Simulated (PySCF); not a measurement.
# M06-2X/SBKJC (core potential) run of HBr (hydrogen bromide)

What is the vertical singlet–triplet gap of HBr (hydrogen bromide) at M06-2X/SBKJC (core potential)? The job is set up through a Python script.

Program for the calculation: PySCF 2.14.0.

12 further runs of the same task are left out: 3 that didn't finish, 9 set aside as unsound or not needed.

**The experiment to reproduce.**

From NIST CCCBDB, for the gas: dipole moment 0.83 D.

The results are compared with them further down.

## (1) The molecule

HBr: 2 atoms, total charge 0, spin state singlet. As SMILES, `Br`. The coordinates come from a PBE0-D4/def2-TZVP relaxation.

Bond lengths: Br1–H2 1.420 Å.

## (2) The energy at M06-2X/SBKJC (core potential)

run.py

```python
# Br
from pyscf import gto, dft

system = gto.Mole()
system.atom = 'Br -0.603220 0.217960 -0.305050; H 0.603220 -0.217960 0.305050'
system.verbose = 4
system.basis = 'sbkjc'
system.ecp = {'Br': 'sbkjc'}
system.max_memory = 1860
system.build()

myscf = dft.RKS(system)
myscf.xc = 'm06-2x'
myscf.conv_tol = 1e-10
myscf.grids.level = 5
myscf.kernel()
if not myscf.converged:
    myscf = myscf.newton().run(myscf.mo_coeff, myscf.mo_occ)

e_final = myscf.e_tot
print('E(%s) = %.9f' % ('M06-2X', e_final))
```

Started as:

```
$ OMP_NUM_THREADS=1 python run.py
```

What it wrote:

```text
PySCF version 2.14.0

[INPUT] num. atoms = 2
[INPUT] num. electrons = 8
[INPUT] charge = 0
[INPUT] spin (= nelec alpha-beta = 2S) = 0
[INPUT] symmetry False subgroup None
[INPUT] Mole.unit = angstrom
[INPUT] Symbol           X                Y                Z      unit          X                Y                Z       unit  Magmom
[INPUT]  1 Br    -0.603220000000   0.217960000000  -0.305050000000 AA   -1.139920592860   0.411884706110  -0.576460954299 Bohr   0.0
[INPUT]  2 H      0.603220000000  -0.217960000000   0.305050000000 AA    1.139920592860  -0.411884706110   0.576460954299 Bohr   0.0

nuclear repulsion = 2.60775000272955
number of shells = 6
number of NR pGTOs = 23
number of NR cGTOs = 10
basis = sbkjc
ecp = {'Br': 'sbkjc'}

******** <class 'pyscf.dft.rks.RKS'> ********
method = RKS
initial guess = minao
damping factor = 0
level_shift factor = 0
DIIS = <class 'pyscf.scf.diis.CDIIS'>
diis_start_cycle = 1
diis_space = 8
diis_damp = 0
SCF conv_tol = 1e-10
SCF conv_tol_grad = None
SCF max_cycles = 50
direct_scf = True
direct_scf_tol = 1e-13
XC library pyscf.dft.libxc version 7.0.0
    S. Lehtola, C. Steigemann, M. J.T. Oliveira, and M. A.L. Marques.,  SoftwareX 7, 1–5 (2018)
XC functionals = m06-2x
    Y. Zhao and D. G. Truhlar.,  Theor. Chem. Acc. 120, 215 (2008)
    Y. Zhao and D. G. Truhlar.,  Theor. Chem. Acc. 120, 215 (2008)
radial grids:
    Treutler-Ahlrichs [JCP 102, 346 (1995); DOI:10.1063/1.469408] (M4) radial grids

becke partition: Becke, JCP 88, 2547 (1988); DOI:10.1063/1.454033
pruning grids: <function nwchem_prune>
grids dens level: 5
symmetrized grids: False
atomic radii adjust function: <function treutler_atomic_radii_adjust>
small_rho_cutoff = 0
Set gradient conv threshold to 1e-05
Initial guess from minao.
tot grids = 68280
init E= -13.568035967995
  HOMO = -0.219599281343024  LUMO = 0.112407410584873  gap/eV = 9.03436
cycle= 1 E= -13.8905263517037  delta_E= -0.322  |g|=  0.2  |ddm|= 2.08
  HOMO = -0.406713003693351  LUMO = 0.01474349083775  gap/eV = 11.46842
cycle= 2 E= -13.9080652968939  delta_E= -0.0175  |g|= 0.0599  |ddm|= 0.513
  HOMO = -0.360336367722084  LUMO = 0.05028262156065  gap/eV = 11.17351
cycle= 3 E= -13.9096233204355  delta_E= -0.00156  |g|= 0.0101  |ddm|= 0.128
  HOMO = -0.362565093156425  LUMO = 0.0528479004231794  gap/eV = 11.30396
cycle= 4 E= -13.9096680657581  delta_E= -4.47e-05  |g|= 0.000436  |ddm|= 0.0159
  HOMO = -0.362472453139993  LUMO = 0.0530693835296412  gap/eV = 11.30747
cycle= 5 E= -13.9096681596869  delta_E= -9.39e-08  |g|= 2.71e-05  |ddm|= 0.0015
  HOMO = -0.362473986562947  LUMO = 0.0530618843875614  gap/eV = 11.30731
cycle= 6 E= -13.9096681600691  delta_E= -3.82e-10  |g|= 2.94e-06  |ddm|= 6.64e-05
  HOMO = -0.362474194080051  LUMO = 0.0530621870358485  gap/eV = 11.30732
cycle= 7 E= -13.9096681600734  delta_E= -4.28e-12  |g|= 7.29e-08  |ddm|= 6.49e-06
  HOMO = -0.362474209498575  LUMO = 0.053062179912355  gap/eV = 11.30732
Extra cycle  E= -13.9096681600734  delta_E=    0  |g|= 1.2e-08  |ddm|= 1.7e-07
converged SCF energy = -13.9096681600734
E(M06-2X) = -13.909668160
```

Run time: 1.3 s. Hardware: 1 thread of Arm Neoverse V1, shared host; peak memory 0.15 GiB.

## (3) The triplet at the same level

calc.py

```python
from pyscf import gto, dft

molecule = gto.M(
    atom='Br -0.603220 0.217960 -0.305050; H 0.603220 -0.217960 0.305050',
    ecp={'Br': 'sbkjc'},
    max_memory=1860,
    charge=0,
    spin=2,
    basis='sbkjc',
    verbose=3,
)

calc0 = dft.UKS(molecule)
calc0.xc = 'm06-2x'
calc0.grids.level = 5
calc0.conv_tol = 1e-10
calc0.kernel()
if not calc0.converged:
    calc0 = calc0.newton().run(calc0.mo_coeff, calc0.mo_occ)

etot = calc0.e_tot
print(f'total energy: {etot:.8f} hartree')
```

Started as:

```
$ OMP_NUM_THREADS=1 python calc.py
```

What it wrote:

```text
WARN: HOMO 0.112407411110778 >= LUMO -0.219599281268672

WARN: HOMO -0.116677296364973 >= LUMO -0.312171296894016

WARN: HOMO -0.08862106598832 >= LUMO -0.227495736282143

WARN: HOMO -0.0929297093339307 >= LUMO -0.223889954615154

WARN: HOMO -0.0931104394223641 >= LUMO -0.223799775122078

WARN: HOMO -0.0930874140858085 >= LUMO -0.223771388082507

WARN: HOMO -0.0930800678178147 >= LUMO -0.223758690515022

WARN: HOMO -0.0930788786690204 >= LUMO -0.223757815935937

WARN: HOMO -0.0930786424929659 >= LUMO -0.223757688356428

converged SCF energy = -13.6379611724407  <S^2> = 2.0014625  2S+1 = 3.0009749
total energy: -13.63796117 hartree
```

It took 2 s on 1 thread of Arm Neoverse V1, shared host; peak memory 0.16 GiB.

## (4) Results

Level: M06-2X/SBKJC (core potential).

| quantity | value |
| --- | --- |
| singlet: total energy | -13.90967 Eh |
| singlet: dipole moment | 1.55 D |
| singlet: HOMO energy | -9.86 eV |
| singlet: LUMO energy | 1.44 eV |
| singlet: HOMO–LUMO gap | 11.31 eV |
| triplet: total energy | -13.63796 Eh |
| triplet: dipole moment | 0.75 D |
| triplet: HOMO energy (highest over α and β) | -2.53 eV |
| triplet: ⟨S²⟩ | 2.001 |
| vertical energy of the triplet above the singlet | 7.394 eV |

What this shows: At this shape the triplet lies 7.39 eV (170 kcal/mol) above the singlet. At M06-2X/SBKJC: The measured dipole moment is 0.83 D (NIST CCCBDB); the computed value is 0.72 D (87 %) too high.
